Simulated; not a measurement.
# HfTe3: further runs on a relaxed guess, part 2 of 3

The task, for HfTe3: compute bands, density of states and charges, tighten the relaxation and test it by its phonons.

DFT PBE, scalar-relativistic, plane waves, PAW.

## (5) A stricter relaxation, on the response runs' mesh and smearing

Input file input.yaml:

```yaml
crystal:
  lattice:
    - [5.9535476193, 0.0, -0.0081074652]
    - [0.0, 3.9144663741, 0.0]
    - [-0.6791678372, 0.0, 10.5722867336]
  atoms:
    - { symbol: Hf, position: [0.26899292, 0.75, 0.1610137645] }
    - { symbol: Hf, position: [0.73100708, 0.25, 0.8389862355] }
    - { symbol: Te, position: [0.4696616712, 0.75, 0.6813139894] }
    - { symbol: Te, position: [0.5303383288, 0.25, 0.3186860106] }
    - { symbol: Te, position: [0.7560445516, 0.75, 0.0494769912] }
    - { symbol: Te, position: [0.2439554484, 0.25, 0.9505230088] }
    - { symbol: Te, position: [0.9548460333, 0.75, 0.6805887986] }
    - { symbol: Te, position: [0.0451539667, 0.25, 0.3194112014] }
basis:
  ecutwfc: 420
kpoints:
  mp_grid: { grid: [6, 10, 4] }
hamiltonian:
  xc: pbe
scf:
  occupations: { method: fermi_dirac, width: 0.15 }
output:
  forces: true
  stress: true
  eigenvalues: true
relax:
  adjacent_minimum: "off"
  f_tol: 0.001
  max_steps: 60
  cell: { stress_tol: 0.01 }
```

Command:

```bash
dft run input.yaml --threads 1 --pin off --max-ram 2560MiB --backend cpu --events-out ev --progress --plain --runs-dir out
```

The log of the run:

```text
Warning: RAYON_NUM_THREADS=1 ignored (pool sized by the plan → 1); use --threads N
band count auto-derived: 91 (N_el = 148.0; filled up to band 74; 89 by the electrons, moments and atoms)
Engine: dft, x86_64-unknown-linux-gnu
Pseudopotentials: kind: paw
Pseudopotential: Hf, paw, valence charge 26, recommended cutoff 420 eV (normal), Hf.paw
Pseudopotential: Te, paw, valence charge 16, recommended cutoff 420 eV (normal), Te.paw
Functional definition: PBE
  parameter kappa = 0.804
  parameter beta = 0.06672455060314922
  exchange = pbe_x(kappa = kappa, mu = beta*pi^2/3)
  correlation = pbe_c(beta = beta)
Crystal: 8 atoms, lattice volume = 246.365 Å³
Basis set: ecut = 420 eV, 4805 PW (Γ), exchange–correlation on 80×54×144 points (8 copies of the dense FFT grid, shifted against one another)
Bands: 91, of which v1, the nominal top of the filled ones, is band 74 counted from 1 (73 counted from 0)
Symmetry: 4 space group operations
Space group: P21/m (ITA 11), of the structure as read, at distance tolerance 6.3e-5 Å
k-points: 84 of 240
Non-local potential: Hf, projectors of the file, l = 0: 3, l = 1: 2, l = 2: 2, l = 3: 3
Non-local potential: Te, projectors of the file, l = 0: 2, l = 1: 2, l = 2: 2, l = 3: 2
PAW form: soft (Blöchl's): semilocal exchange-correlation on the pseudo side does not see the compensation charge
PAW one-centre angular grid: Hf, 590 points (default); XC on 64 Gauss nodes
PAW one-centre angular grid: Te, 590 points (default); XC on 64 Gauss nodes
Initial density: superposition of atomic densities (neutral atoms: chi_scale 0, normalization atom), corrected by the library's trained network
Initial wavefunctions: pseudopotential atomic-orbital guess
Functional: x = pbe(κ = 0.804, μ = 0.2195149727645171), c = pbe(β = 0.06672455060314922)
SCF iter   1: F=—  HF=-73327.518575 eV  |F-HF|=—  |Δ(HF+E_count)|=         —  Δρ=2.54e-3  dr2=2.10e-2  ethr=1.77e-3  ⟨swp⟩=6.5  Hψ=28737  notcnv=0  defer=13
preconditioner: auto → LDOS  [metal: Δε(μ)=0.028 eV  Ē_g=11.329 eV  σ=0.150 eV  W_gap=0.05  n_scr=66 (ndim 8)  ℏωp=20.1 eV  f_vac=0.089  D(μ)=2.38/eV (n_scr^D=10)  β→1.0]
SCF iter   2: F=—  HF=-73327.528746 eV  |F-HF|=—  |Δ(HF+E_count)|=   1.02e-2  Δρ=1.33e-3  dr2=9.75e-3  ethr=1.42e-5  ⟨swp⟩=2.0  Hψ=14961  notcnv=0  defer=25
SCF iter   3: F=—  HF=-73327.526707 eV  |F-HF|=—  |Δ(HF+E_count)|=   2.04e-3  Δρ=6.22e-4  dr2=2.03e-3  ethr=6.59e-6  ⟨swp⟩=2.0  Hψ=13640  notcnv=0  defer=25
SCF iter   4: F=—  HF=-73327.526264 eV  |F-HF|=—  |Δ(HF+E_count)|=   4.43e-4  Δρ=1.50e-4  dr2=9.44e-5  ethr=1.37e-6  ⟨swp⟩=2.0  Hψ=13596  notcnv=0  defer=25
SCF iter   5: F=—  HF=-73327.526258 eV  |F-HF|=—  |Δ(HF+E_count)|=   6.10e-6  Δρ=4.20e-5  dr2=1.38e-5  ethr=6.38e-8  ⟨swp⟩=2.0  Hψ=13650  notcnv=0  defer=25
SCF iter   6: F=—  HF=-73327.526257 eV  |F-HF|=—  |Δ(HF+E_count)|=   9.44e-7  Δρ=8.54e-6  dr2=2.28e-7  ethr=9.35e-9  ⟨swp⟩=2.0  Hψ=10583  notcnv=0  defer=25
SCF iter   7: F=-73327.526257 eV  HF=-73327.526257 eV  |F-HF|=1.01e-8  |Δ(HF+E_count)|=   2.37e-7  Δρ=2.66e-6  dr2=1.63e-8  ethr=6.76e-11  ⟨swp⟩=11.1  Hψ=34459  notcnv=0
SCF 1 converged in 7 iterations: F = -73327.526257 eV  dr2 = 1.63e-8
relax step   1: F+E_penalty+E_count = -73327.52625732 eV  Δ(F+E_penalty+E_count) = +0.000e0 eV  max|allowed force component| = 4.486e-2 eV/Å  Δτ_max = 0.0000 Å  P = +0.056 GPa  Ω = 246.365 Å³  (7 SCF iters, dr2 threshold 1.00e-7 eV, accepted)
Crystal: 8 atoms, lattice volume = 246.826 Å³
Basis set: ecut = 420 eV, 4821 PW (Γ), exchange–correlation on 80×54×144 points (8 copies of the dense FFT grid, shifted against one another)
Initial density: handed on by an earlier stage of this run
Initial wavefunctions: those handed on with the density
iter 1 solved again at ethr=2.28e-6 eV; its pass at ethr=3.10e-3 eV (dr2=3.38e-3 eV) is discarded
SCF iter   1: F=—  HF=-73327.527348 eV  |F-HF|=—  |Δ(HF+E_count)|=         —  Δρ=7.29e-4  dr2=3.47e-3  ethr=2.28e-6  ⟨swp⟩=2.1  Hψ=31486  notcnv=0
preconditioner: auto → LDOS  [metal: Δε(μ)=0.013 eV  Ē_g=11.324 eV  σ=0.150 eV  W_gap=0.02  n_scr=66 (ndim 8)  ℏωp=20.1 eV  f_vac=0.090  D(μ)=2.46/eV (n_scr^D=10)  β→1.0]
SCF iter   2: F=—  HF=-73327.527478 eV  |F-HF|=—  |Δ(HF+E_count)|=   1.31e-4  Δρ=7.36e-4  dr2=3.51e-3  ethr=2.28e-6  ⟨swp⟩=2.0  Hψ=13801  notcnv=0
SCF iter   3: F=—  HF=-73327.526623 eV  |F-HF|=—  |Δ(HF+E_count)|=   8.55e-4  Δρ=8.59e-5  dr2=1.73e-5  ethr=2.28e-6  ⟨swp⟩=2.0  Hψ=11121  notcnv=0
SCF iter   4: F=—  HF=-73327.526619 eV  |F-HF|=—  |Δ(HF+E_count)|=   4.06e-6  Δρ=3.54e-5  dr2=6.55e-6  ethr=1.17e-8  ⟨swp⟩=2.0  Hψ=13997  notcnv=0
SCF iter   5: F=—  HF=-73327.526618 eV  |F-HF|=—  |Δ(HF+E_count)|=   7.72e-7  Δρ=1.27e-5  dr2=4.67e-7  ethr=4.43e-9  ⟨swp⟩=2.1  Hψ=11148  notcnv=0
SCF iter   6: F=-73327.526618 eV  HF=-73327.526618 eV  |F-HF|=1.37e-8  |Δ(HF+E_count)|=   4.71e-8  Δρ=3.18e-6  dr2=3.09e-8  ethr=8.50e-11  ⟨swp⟩=7.1  Hψ=31435  notcnv=0
SCF 2 converged in 6 iterations: F = -73327.526618 eV  dr2 = 3.09e-8
relax step   2: F+E_penalty+E_count = -73327.52661822 eV  Δ(F+E_penalty+E_count) = -3.609e-4 eV  max|allowed force component| = 2.381e-2 eV/Å  Δτ_max = 0.0091 Å  P = -0.073 GPa  Ω = 246.826 Å³  energy of the carried Pulay correction = -8.030e-5 eV  (6 SCF iters, dr2 threshold 1.26e-7 eV, accepted)
Crystal: 8 atoms, lattice volume = 247.066 Å³
iter 1 solved again at ethr=8.37e-7 eV; its pass at ethr=3.10e-3 eV (dr2=1.24e-3 eV) is discarded
SCF iter   1: F=—  HF=-73327.527307 eV  |F-HF|=—  |Δ(HF+E_count)|=         —  Δρ=6.20e-4  dr2=1.27e-3  ethr=8.37e-7  ⟨swp⟩=3.5  Hψ=33425  notcnv=0
preconditioner: auto → LDOS  [metal: Δε(μ)=0.018 eV  Ē_g=11.327 eV  σ=0.150 eV  W_gap=0.03  n_scr=66 (ndim 8)  ℏωp=20.0 eV  f_vac=0.093  D(μ)=2.45/eV (n_scr^D=10)  β→1.0]
SCF iter   2: F=—  HF=-73327.527620 eV  |F-HF|=—  |Δ(HF+E_count)|=   3.13e-4  Δρ=6.45e-4  dr2=2.43e-3  ethr=8.37e-7  ⟨swp⟩=2.8  Hψ=14157  notcnv=0
SCF iter   3: F=—  HF=-73327.526995 eV  |F-HF|=—  |Δ(HF+E_count)|=   6.25e-4  Δρ=1.13e-4  dr2=4.32e-5  ethr=8.37e-7  ⟨swp⟩=2.0  Hψ=13721  notcnv=0
SCF iter   4: F=—  HF=-73327.526923 eV  |F-HF|=—  |Δ(HF+E_count)|=   7.23e-5  Δρ=2.68e-5  dr2=4.51e-6  ethr=2.92e-8  ⟨swp⟩=2.0  Hψ=13775  notcnv=0
SCF iter   5: F=—  HF=-73327.526992 eV  |F-HF|=—  |Δ(HF+E_count)|=   6.89e-5  Δρ=5.70e-6  dr2=1.37e-7  ethr=3.05e-9  ⟨swp⟩=3.0  Hψ=14345  notcnv=0
SCF iter   6: F=-73327.526992 eV  HF=-73327.526992 eV  |F-HF|=3.61e-9  |Δ(HF+E_count)|=   1.61e-8  Δρ=1.78e-6  dr2=7.11e-9  ethr=2.42e-11  ⟨swp⟩=7.1  Hψ=31459  notcnv=0
SCF 3 converged in 6 iterations: F = -73327.526992 eV  dr2 = 7.11e-9
relax step   3: F+E_penalty+E_count = -73327.52699158 eV  Δ(F+E_penalty+E_count) = -3.734e-4 eV  max|allowed force component| = 1.232e-2 eV/Å  Δτ_max = 0.0110 Å  P = -0.001 GPa  Ω = 247.066 Å³  energy of the carried Pulay correction = -1.220e-4 eV  (6 SCF iters, dr2 threshold 3.58e-8 eV, accepted)
[... from here on, the SCF cycles and remarks between the steps are left out ...]
relax step   4: F+E_penalty+E_count = -73327.52754022 eV  Δ(F+E_penalty+E_count) = -5.486e-4 eV  max|allowed force component| = 3.778e-3 eV/Å  Δτ_max = 0.0290 Å  P = +0.002 GPa  Ω = 246.902 Å³  energy of the carried Pulay correction = -9.352e-5 eV  (7 SCF iters, dr2 threshold 9.49e-9 eV, accepted)
relax step   5: F+E_penalty+E_count = -73327.52826108 eV  Δ(F+E_penalty+E_count) = -7.209e-4 eV  max|allowed force component| = 2.649e-2 eV/Å  Δτ_max = 0.1994 Å  P = +0.052 GPa  Ω = 245.974 Å³  energy of the carried Pulay correction = +6.830e-5 eV  (9 SCF iters, dr2 threshold 8.92e-10 eV, accepted)
relax step   6: F+E_penalty+E_count = -73327.52879159 eV  Δ(F+E_penalty+E_count) = -5.305e-4 eV  max|allowed force component| = 7.214e-3 eV/Å  Δτ_max = 0.0962 Å  P = -0.010 GPa  Ω = 246.608 Å³  energy of the carried Pulay correction = -4.224e-5 eV  (7 SCF iters, dr2 threshold 4.39e-8 eV, accepted)
relax step   7: F+E_penalty+E_count = -73327.52893447 eV  Δ(F+E_penalty+E_count) = -1.429e-4 eV  max|allowed force component| = 5.713e-3 eV/Å  Δτ_max = 0.0261 Å  P = -0.006 GPa  Ω = 246.419 Å³  energy of the carried Pulay correction = -9.342e-6 eV  (7 SCF iters, dr2 threshold 3.25e-9 eV, accepted)
relax step   8: F+E_penalty+E_count = -73327.52898422 eV  Δ(F+E_penalty+E_count) = -4.975e-5 eV  max|allowed force component| = 3.041e-3 eV/Å  Δτ_max = 0.0118 Å  P = -0.005 GPa  Ω = 246.281 Å³  energy of the carried Pulay correction = +1.468e-5 eV  (7 SCF iters, dr2 threshold 2.04e-9 eV, accepted)
relax step   9: F+E_penalty+E_count = -73327.52901884 eV  Δ(F+E_penalty+E_count) = -3.462e-5 eV  max|allowed force component| = 1.356e-3 eV/Å  Δτ_max = 0.0014 Å  P = +0.002 GPa  Ω = 246.144 Å³  energy of the carried Pulay correction = +3.852e-5 eV  (6 SCF iters, dr2 threshold 5.78e-10 eV, accepted)
relax step  10: F+E_penalty+E_count = -73327.52902803 eV  Δ(F+E_penalty+E_count) = -9.198e-6 eV  max|allowed force component| = 1.314e-3 eV/Å  Δτ_max = 0.0015 Å  P = +0.001 GPa  Ω = 246.104 Å³  energy of the carried Pulay correction = +4.559e-5 eV  (7 SCF iters, dr2 threshold 1.15e-10 eV, accepted)
relax step  11: F+E_penalty+E_count = -73327.52903019 eV  Δ(F+E_penalty+E_count) = -2.157e-6 eV  max|allowed force component| = 9.262e-4 eV/Å  Δτ_max = 0.0012 Å  P = -0.000 GPa  Ω = 246.100 Å³  energy of the carried Pulay correction = +4.629e-5 eV  (7 SCF iters, dr2 threshold 1.08e-10 eV, accepted)
Initial wavefunctions: pseudopotential atomic-orbital guess (no wavefunctions were taken with the density)
iter 1 solved again at ethr=3.18e-7 eV; its pass at ethr=3.10e-3 eV (dr2=4.70e-4 eV) is discarded
SCF iter   1: F=—  HF=-73327.527751 eV  |F-HF|=—  |Δ(HF+E_count)|=         —  Δρ=1.62e-4  dr2=1.58e-6  ethr=3.18e-7  ⟨swp⟩=3.9  Hψ=46364  notcnv=0
SCF iter   2: F=—  HF=-73327.529010 eV  |F-HF|=—  |Δ(HF+E_count)|=   1.26e-3  Δρ=4.11e-6  dr2=3.34e-7  ethr=1.07e-9  ⟨swp⟩=2.7  Hψ=11439  notcnv=0
SCF iter   3: F=—  HF=-73327.529010 eV  |F-HF|=—  |Δ(HF+E_count)|=   1.63e-9  Δρ=5.31e-6  dr2=3.15e-7  ethr=2.25e-10  ⟨swp⟩=2.1  Hψ=12771  notcnv=0
SCF iter   4: F=—  HF=-73327.529010 eV  |F-HF|=—  |Δ(HF+E_count)|=   2.88e-8  Δρ=1.17e-6  dr2=1.99e-8  ethr=2.13e-10  ⟨swp⟩=2.0  Hψ=9982  notcnv=0
SCF iter   5: F=—  HF=-73327.529010 eV  |F-HF|=—  |Δ(HF+E_count)|=   2.30e-9  Δρ=3.99e-7  dr2=1.35e-9  ethr=1.34e-11  ⟨swp⟩=2.0  Hψ=8782  notcnv=0
SCF iter   6: F=—  HF=-73327.529010 eV  |F-HF|=—  |Δ(HF+E_count)|=  2.91e-10  Δρ=9.73e-8  dr2=4.96e-11  ethr=1.00e-12  ⟨swp⟩=2.0  Hψ=11101  notcnv=0
SCF iter   7: F=-73327.529010 eV  HF=-73327.529010 eV  |F-HF|=2.91e-11  |Δ(HF+E_count)|=    0.00e0  Δρ=2.41e-8  dr2=1.65e-12  ethr=1.00e-12  ⟨swp⟩=6.1  Hψ=34540  notcnv=0
SCF 12 converged in 7 iterations: F = -73327.529010 eV  dr2 = 1.65e-12
relax step  12: F+E_penalty+E_count = -73327.52900999 eV  Δ(F+E_penalty+E_count) = +2.020e-5 eV  max|allowed force component| = 9.533e-4 eV/Å  Δτ_max = 0.0000 Å  P = -0.001 GPa  Ω = 246.100 Å³  stress off target by 3.43e-3 GPa  SCF on the basis re-selected at this cell (its energy is not comparable with the rows above)  (7 SCF iters)
basis re-selected at this cell: Δ(F+E_penalty+E_count) = +2.020e-5 eV, ΔP = -0.001 GPa vs the last step (what re-selecting the basis moved, of the pressure what is left beyond the Pulay correction that the steps carried, after the strain that the cell walked since its last selection, with what the two solves' SCF thresholds leave and, on support functions, any second-order correction that the steps lacked; it is no measure of the basis error at this ecutwfc). This SCF's stress stands 3.43e-3 GPa from its target on what of the cell is left free (relax.cell.stress_tol is 1.00e-2 GPa) and its largest allowed force component is 9.53e-4 eV/Å (relax.f_tol is 1.00e-3 eV/Å): within both
SCF converged after 7 iterations
Free energy (F): -73327.529010 eV
Harris-Foulkes:  -73327.529010 eV  (|F-HF|=2.91e-11)
Internal energy: -73327.340113 eV  (E = F + TS)
E sigma→0 (E₀):  -73327.434562 eV
Entropy (-TS):   -0.188897 eV (-23.612 meV/atom)
Fermi energy:    10.516670 eV
--- Per-component energies (eV) ---
  E_band       = -1816.493608
  E_kinetic    = 1924.124628
  E_local      = -24073.282432  (includes V_loc(G=0)·N_el)
  E_nonlocal   = -4350.614340
  E_hartree    = 12632.483597
  E_xc         = -1344.028656
  E_vxc        = -1155.181680  (∫ρ·V_xc dr)
  E_paw        = -41826.406256  (= ΣΔE_a)
  E_vpaw       = 573.494228  (= ΣTr[D̂ρ^β])
  E_aug_tail   = -0.001127  (compensation charges beyond the density's cutoff)
  E_ewald      = -16289.615528
  E_smearing   = -0.188897  (= −TS)
  E_closure    = -0.000000  (closes the sum)
  Σ components = -73327.529010   (vs F -73327.529010, Δ=0.00e0)
--- Forces (eV/Å), atoms counted from 1 ---
  atom   1  Hf    -0.00095331    -0.00000000     0.00019988
  atom   2  Hf     0.00095331     0.00000000    -0.00019988
  atom   3  Te    -0.00003316     0.00000000    -0.00003783
  atom   4  Te     0.00003316    -0.00000000     0.00003783
  atom   5  Te     0.00014197     0.00000000     0.00021369
  atom   6  Te    -0.00014197    -0.00000000    -0.00021369
  atom   7  Te    -0.00049500    -0.00000000     0.00030841
  atom   8  Te     0.00049500     0.00000000    -0.00030841
  max |Σ_I F_I| component: 1.08e-19 eV/Å
--- Stress (GPa, compression-positive) ---
       -0.000585      -0.000000      -0.000090
       -0.000000      -0.000349       0.000000
       -0.000090       0.000000      -0.003428
  P = ⅓ Tr σ = -0.0015 GPa (-0.015 kbar)
--- Band table (eV; the first three rows and the last of 84) ---
  k-point 0: bands = ["-51.9987", "-51.9987", "-26.2173", "-26.2172", "-26.1200", "-26.1200", "-26.1033", "-26.1033", "-26.0806", "-26.0806", "-26.0777", "-26.0776", "-26.0544", "-26.0543", "-25.9394", "-25.9392", "-25.9344", "-25.9344", "-25.9326", "-25.9324", "-25.9281", "-25.9281", "-25.8864", "-25.8840", "-25.8836", "-25.8733", "-25.8731", "-25.8727", "-25.8647", "-25.8646", "-25.8608", "-25.8592", "-20.6508", "-20.6451", "-20.6122", "-20.6110", "-20.5979", "-20.5948", "-2.2161", "-2.0384", "-1.9906", "-1.9900", "-1.9872", "-1.9804", "-1.9787", "-1.9786", "-1.9739", "-1.9735", "-1.9732", "-1.9645", "-1.9640", "-1.9615", "-1.9610", "-1.7588", "-0.8529", "0.3035", "1.0195", "1.0626", "4.8660", "5.1627", "5.9277", "6.0766", "6.7555", "8.2712", "8.4940", "8.5532", "9.0167", "9.3914", "9.6800", "9.8598", "10.2390", "10.3312", "10.7134", "11.0732", "11.0863", "11.4510", "12.6648", "12.9650", "13.0448", "13.5018", "13.7660", "13.8275", "13.9596", "14.1470", "14.3876", "14.4520", "15.0330", "15.1440", "15.5272", "16.1942", "16.8545"]
  k-point 1: bands = ["-51.9987", "-51.9987", "-26.2173", "-26.2172", "-26.1200", "-26.1200", "-26.1033", "-26.1033", "-26.0806", "-26.0806", "-26.0777", "-26.0776", "-26.0545", "-26.0543", "-25.9395", "-25.9391", "-25.9345", "-25.9343", "-25.9326", "-25.9324", "-25.9281", "-25.9280", "-25.8864", "-25.8840", "-25.8836", "-25.8733", "-25.8731", "-25.8727", "-25.8647", "-25.8646", "-25.8608", "-25.8592", "-20.6508", "-20.6451", "-20.6122", "-20.6110", "-20.5979", "-20.5948", "-2.1831", "-2.0471", "-1.9906", "-1.9900", "-1.9844", "-1.9804", "-1.9787", "-1.9786", "-1.9739", "-1.9735", "-1.9732", "-1.9645", "-1.9640", "-1.9615", "-1.9610", "-1.8131", "-0.8169", "0.3020", "1.0212", "1.0608", "4.8637", "5.1192", "5.7372", "6.0800", "7.1957", "8.2575", "8.4723", "8.5578", "9.0493", "9.3160", "9.5397", "9.8069", "10.2458", "10.3237", "10.6884", "10.8427", "11.0383", "11.6357", "12.7675", "12.9824", "13.0189", "13.4753", "13.7344", "13.8474", "14.0165", "14.1267", "14.4952", "14.6489", "14.9667", "15.2025", "15.4773", "16.3475", "16.5526"]
  k-point 2: bands = ["-51.9987", "-51.9987", "-26.2173", "-26.2172", "-26.1200", "-26.1200", "-26.1033", "-26.1033", "-26.0806", "-26.0806", "-26.0777", "-26.0776", "-26.0545", "-26.0543", "-25.9395", "-25.9390", "-25.9345", "-25.9343", "-25.9326", "-25.9324", "-25.9281", "-25.9280", "-25.8864", "-25.8840", "-25.8836", "-25.8733", "-25.8731", "-25.8727", "-25.8647", "-25.8646", "-25.8608", "-25.8592", "-20.6508", "-20.6451", "-20.6122", "-20.6110", "-20.5979", "-20.5948", "-2.1295", "-2.0718", "-1.9906", "-1.9900", "-1.9804", "-1.9792", "-1.9786", "-1.9786", "-1.9739", "-1.9735", "-1.9731", "-1.9645", "-1.9640", "-1.9615", "-1.9610", "-1.8724", "-0.7830", "0.3004", "1.0230", "1.0589", "4.8657", "5.0592", "5.6417", "6.0813", "7.6498", "8.2505", "8.4541", "8.5603", "9.0810", "9.1312", "9.2481", "9.9057", "10.2543", "10.3146", "10.6424", "10.7575", "11.0034", "11.7017", "12.8699", "12.9571", "13.0152", "13.4537", "13.8200", "13.8687", "13.9531", "14.1049", "14.6024", "14.7867", "14.9177", "15.2354", "15.5829", "16.3444", "16.9543"]
  k-point 83: bands = ["-51.9977", "-51.9977", "-26.1671", "-26.1671", "-26.1227", "-26.1227", "-26.1081", "-26.1081", "-26.0922", "-26.0922", "-26.0903", "-26.0903", "-26.0727", "-26.0727", "-25.9393", "-25.9393", "-25.9353", "-25.9353", "-25.9296", "-25.9296", "-25.9253", "-25.9253", "-25.8847", "-25.8847", "-25.8769", "-25.8769", "-25.8746", "-25.8746", "-25.8642", "-25.8642", "-25.8581", "-25.8581", "-20.6695", "-20.6695", "-20.6353", "-20.6353", "-20.5892", "-20.5892", "-2.0009", "-2.0009", "-1.9905", "-1.9905", "-1.9779", "-1.9779", "-1.9747", "-1.9747", "-1.9716", "-1.9716", "-1.9688", "-1.9688", "-1.9657", "-1.9657", "-0.6672", "-0.6672", "0.0244", "0.0244", "0.0605", "0.0605", "5.4075", "5.4075", "6.7721", "6.7721", "6.9912", "6.9912", "8.1492", "8.1492", "8.4915", "8.4915", "8.7172", "8.7172", "9.0885", "9.0885", "9.5663", "9.5663", "10.2354", "10.2354", "12.6947", "12.6947", "13.1622", "13.1622", "13.4725", "13.4725", "13.9995", "13.9995", "14.9298", "14.9298", "15.1632", "15.1632", "15.7748", "15.7748", "17.0814"]
--- Relaxed structure (11 steps of the walk, 11 accepted, 1 SCFs on fresh bases) ---
  F+E_penalty+E_count = -73327.52900999 eV   max|allowed force component| = 9.533e-4 eV/Å   (the final SCF, on the basis selected at the relaxed cell)
  cell:  # Å, volume = 246.0997 Å³
    - [5.94371978938924, -3.500124177009166e-17, -0.1657390445932896]
    - [-2.301222452329278e-17, 3.915821416898487, 8.398969534105693e-19]
    - [-0.9579298470587847, 6.26108180132577e-18, 10.600484139267389]
  atoms:
    - { symbol: Hf, position: [0.2839698111143653, 0.7499999999999999, 0.1608298998625965] }
    - { symbol: Hf, position: [0.7160301888856347, 0.24999999999999997, 0.8391701001374035] }
    - { symbol: Te, position: [0.43986523841505637, 0.7499999999999999, 0.6806161492288946] }
    - { symbol: Te, position: [0.5601347615849435, 0.24999999999999997, 0.3193838507711054] }
    - { symbol: Te, position: [0.7606701834954529, 0.7499999999999999, 0.04955119132896593] }
    - { symbol: Te, position: [0.23932981650454704, 0.24999999999999997, 0.9504488086710338] }
    - { symbol: Te, position: [0.9246409578082053, 0.7499999999999999, 0.6797671595365059] }
    - { symbol: Te, position: [0.0753590421917945, 0.24999999999999997, 0.32023284046349426] }
```

Wall time 13 min (1 thread of Intel Xeon 6975P-C (Granite Rapids), shared host); peak memory 1.4 GiB.

Relaxation path:

| step | E - E(step 1) (eV/cell) | largest force component (eV/Å) | pressure (GPa) | volume (Å³) |
| --- | --- | --- | --- | --- |
| 1 | 0.0000 | 0.0449 | 0.06 | 246.37 |
| 2 | -0.0004 | 0.0238 | -0.07 | 246.83 |
| 3 | -0.0007 | 0.0123 | 0.00 | 247.07 |
| 4 | -0.0013 | 0.0038 | 0.00 | 246.90 |
| 5 | -0.0020 | 0.0265 | 0.05 | 245.97 |
| 6 | -0.0025 | 0.0072 | -0.01 | 246.61 |
| 7 | -0.0027 | 0.0057 | -0.01 | 246.42 |
| 8 | -0.0027 | 0.0030 | 0.00 | 246.28 |
| 9 | -0.0028 | 0.0014 | 0.00 | 246.14 |
| 10 | -0.0028 | 0.0013 | 0.00 | 246.10 |
| 11 | -0.0028 | 0.0009 | 0.00 | 246.10 |
| 12 | -0.0028 | 0.0010 | 0.00 | 246.10 |

Step 1 is the start. Step 12 repeats the geometry before it on a plane-wave basis chosen anew for that cell, so its energy need not be comparable with the rows above.

|  | before | after | change |
| --- | --- | --- | --- |
| a (Å) | 5.954 | 5.946 | -0.1 % |
| b (Å) | 3.914 | 3.916 | 0.0 % |
| c (Å) | 10.594 | 10.644 | +0.5 % |
| β (°) | 93.75 | 96.76 | +3.2 % |
| volume (Å³/atom) | 30.80 | 30.76 | -0.1 % |
| shortest distance (Å) | 2.889 | 2.884 | -0.2 % |
| space group (0.01 Å) | P2_1/m | P2_1/m | same |

The run keeps the 4 symmetry operations of the start, so it could not have lowered the symmetry.

(Continued in part 3 of 3.)
